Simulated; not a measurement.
# CuClO (triplet): from a generated start to a stationary point

Where does this start of CuClO (triplet) end when it is relaxed?

Computed with an electronic-structure code, Gaussian basis. Level: UKS PBE0/def2-TZVP.

### Step 1. Starting geometry

3 atoms, charge 0, spin multiplicity 3.

Atoms are counted from 1 here; the program's logs count them from 0.

Bond lengths: Cu1–O2 1.567 Å, Cu1–Cl3 1.962 Å. Angles: O2–Cu1–Cl3 180.0°.

The start was built by rule and, where that kept it together, relaxed with GFN2-xTB. Sticks and bond lists go by distance. 

### Step 2. The run

Input file in.yaml:

```yaml
crystal:
  periodic: [false, false, false]
  atoms:
    - {symbol: Cu, position_ang: [0.000000, 0.000000, -0.131791]}
    - {symbol: O, position_ang: [0.000000, 0.000000, -1.698603]}
    - {symbol: Cl, position_ang: [0.000000, 0.000000, 1.830394]}
basis:
  gaussian: {orbitals: def2-TZVP}
magnetization: {spin_polarized: true, initial_magnetization: 2}
hamiltonian: {xc: pbe0}
relax: {f_tol: 0.004, max_steps: 80}
```

Command:

```sh
> dft run in.yaml --threads 1 --pin off --events-out ev --progress --plain --max-ram 2176MiB
```

The program printed:

```text
Functional definition: PBE0
  name "PBE0"
  cite "Adamo & Barone, J. Chem. Phys. 110, 6158 (1999) doi:10.1063/1.478522"
  cite "Perdew, Burke & Ernzerhof, Phys. Rev. Lett. 77, 3865 (1996) doi:10.1103/PhysRevLett.77.3865"
  parent pbe
  parameter a = 0.25
  parameter kappa = 0.804
  parameter beta = 0.06672455060314922
  exchange = (1 - a)*pbe_x(kappa = kappa, mu = beta*pi^2/3) + a*exact_x
  correlation = pbe_c(beta = beta)
961 factors; their error is unknown
mean field evaluation 1: about -59185.9663 eV, gradient 4.9e1 eV
mean field evaluation 2: about -59047.7593 eV, gradient 1.6e2 eV
mean field evaluation 4: about -59194.0041 eV, gradient 4.4e1 eV
mean field evaluation 8: about -59197.1730 eV, gradient 8.3e-1 eV
mean field evaluation 16: about -59197.2594 eV, gradient 4.1e-4 eV
mean field evaluation 32: about -59197.2594 eV, gradient 3.0e-5 eV
mean field -59197.25941524 eV, -2175.4591581664 hartree, gradient 3.0e-5 eV, S^2 2.018571; 2 other end points of the search recorded, 0 dependent functions left out
the calculation of the forces begins
reference -59197.25944299 eV, -2175.4591591864 hartree; 28, 26 occupied and 85, 87 virtual orbitals, 961 factors
relax step   1: F+E_penalty+E_count = -59197.25941524 eV  Δ(F+E_penalty+E_count) = +0.000e0 eV  max|allowed force component| = 4.975e0 eV/Å  Δτ_max = 0.0000 Å  (96 SCF iters, accepted)
these checks for a lower state are left out or cut short: starts, cluster_reference, orbital_swaps, neighbouring_geometries, increment
961 factors; their error is unknown
mean field -59197.53052421 eV, -2175.4691212373 hartree, gradient 2.7e-5 eV, S^2 2.019043; 0 other end points of the search recorded, 0 dependent functions left out
the calculation of the forces begins
reference -59197.53055305 eV, -2175.4691222970 hartree; 28, 26 occupied and 85, 87 virtual orbitals, 961 factors
relax step   2: F+E_penalty+E_count = -59197.53052421 eV  Δ(F+E_penalty+E_count) = -2.711e-1 eV  max|allowed force component| = 2.570e0 eV/Å  Δτ_max = 0.0696 Å  (59 SCF iters, accepted)
these checks for a lower state are left out or cut short: starts, cluster_reference, orbital_swaps, neighbouring_geometries, increment
961 factors; their error is unknown
mean field -59197.62452653 eV, -2175.4725757590 hartree, gradient 4.3e-6 eV, S^2 2.019606; 0 other end points of the search recorded, 0 dependent functions left out
the calculation of the forces begins
reference -59197.62455565 eV, -2175.4725768290 hartree; 28, 26 occupied and 85, 87 virtual orbitals, 961 factors
relax step   3: F+E_penalty+E_count = -59197.62452653 eV  Δ(F+E_penalty+E_count) = -9.400e-2 eV  max|allowed force component| = 5.885e-1 eV/Å  Δτ_max = 0.0449 Å  (61 SCF iters, accepted)
these checks for a lower state are left out or cut short: starts, cluster_reference, orbital_swaps, neighbouring_geometries, increment
961 factors; their error is unknown
mean field evaluation 64: about -59197.6313 eV, gradient 1.3e-5 eV
mean field -59197.63133211 eV, -2175.4728258595 hartree, gradient 6.2e-6 eV, S^2 2.019755; 0 other end points of the search recorded, 0 dependent functions left out
the calculation of the forces begins
reference -59197.63136126 eV, -2175.4728269305 hartree; 28, 26 occupied and 85, 87 virtual orbitals, 961 factors
relax step   4: F+E_penalty+E_count = -59197.63133211 eV  Δ(F+E_penalty+E_count) = -6.806e-3 eV  max|allowed force component| = 3.709e-2 eV/Å  Δτ_max = 0.0150 Å  (62 SCF iters, accepted)
these checks for a lower state are left out or cut short: starts, cluster_reference, orbital_swaps, neighbouring_geometries, increment
961 factors; their error is unknown
mean field -59197.63136229 eV, -2175.4728269686 hartree, gradient 7.5e-6 eV, S^2 2.019764; 0 other end points of the search recorded, 0 dependent functions left out
the calculation of the forces begins
reference -59197.63139144 eV, -2175.4728280396 hartree; 28, 26 occupied and 85, 87 virtual orbitals, 961 factors
relax step   5: F+E_penalty+E_count = -59197.63136229 eV  Δ(F+E_penalty+E_count) = -3.018e-5 eV  max|allowed force component| = 3.586e-4 eV/Å  Δτ_max = 0.0011 Å  (53 SCF iters, accepted)
961 factors; their error is unknown
mean field evaluation 96: about -59197.5482 eV, gradient 7.9e-1 eV
mean field evaluation 128: about -59197.6314 eV, gradient 7.5e-6 eV
mean field -59197.63136229 eV, -2175.4728269686 hartree, gradient 7.5e-6 eV, S^2 2.019764; 3 other end points of the search recorded, 0 dependent functions left out
the calculation of the forces begins
reference -59197.63139144 eV, -2175.4728280396 hartree; 28, 26 occupied and 85, 87 virtual orbitals, 961 factors
Total energy: -59197.63139144 eV, -2175.4728280396 hartree
Atom 0 at     0.000000     0.000000    -0.116886 Å, force     0.000000     0.000000     0.000266 eV/Å
Atom 1 at    -0.000000    -0.000000    -1.820484 Å, force    -0.000000    -0.000000     0.000093 eV/Å
Atom 2 at    -0.000000    -0.000000     1.937369 Å, force    -0.000000    -0.000000    -0.000359 eV/Å
Dipole moment:    -0.000000     0.000000    -0.293685 e Å
```

Wall time 2.7 min (1 thread of Arm Neoverse N1, shared host); peak memory 0.46 GiB.

The steps of the relaxation:

| step | energy from step 1 (eV) | largest force component (eV/Å) |
| --- | --- | --- |
| 1 | 0.0000 | 4.9752 |
| 2 | -0.2711 | 2.5701 |
| 3 | -0.3651 | 0.5885 |
| 4 | -0.3719 | 0.0371 |
| 5 | -0.3719 | 0.0004 |

Bonds that changed most:

| bond | before (Å) | after (Å) | change (Å) |
| --- | --- | --- | --- |
| Cu1–O2 | 1.567 | 1.704 | +0.137 |
| Cu1–Cl3 | 1.962 | 2.054 | +0.092 |

Mulliken charges at the end point, from the report:

| atom | value (e) |
| --- | --- |
| Cu1 | 0.53 |
| O2 | -0.20 |
| Cl3 | -0.32 |

At the end: Bond lengths: Cu1–O2 1.704 Å, Cu1–Cl3 2.054 Å. Angles: O2–Cu1–Cl3 180.0°.

### Step 3. Results

| quantity | value |
| --- | --- |
| steps | 5 |
| energy gained | 0.372 eV |
| shift from the start (rms) | 0.094 Å |
| total energy | -59197.6314 eV |
| dipole moment | 1.41 D |
| ⟨S²⟩ | 2.020 |

In words: The bonds of the start are those of the end. Cu1–O2 went from 1.567 to 1.704 Å. No vibrations were run, so this is a stationary point, not a proven minimum, and this spin need not be the ground state's.
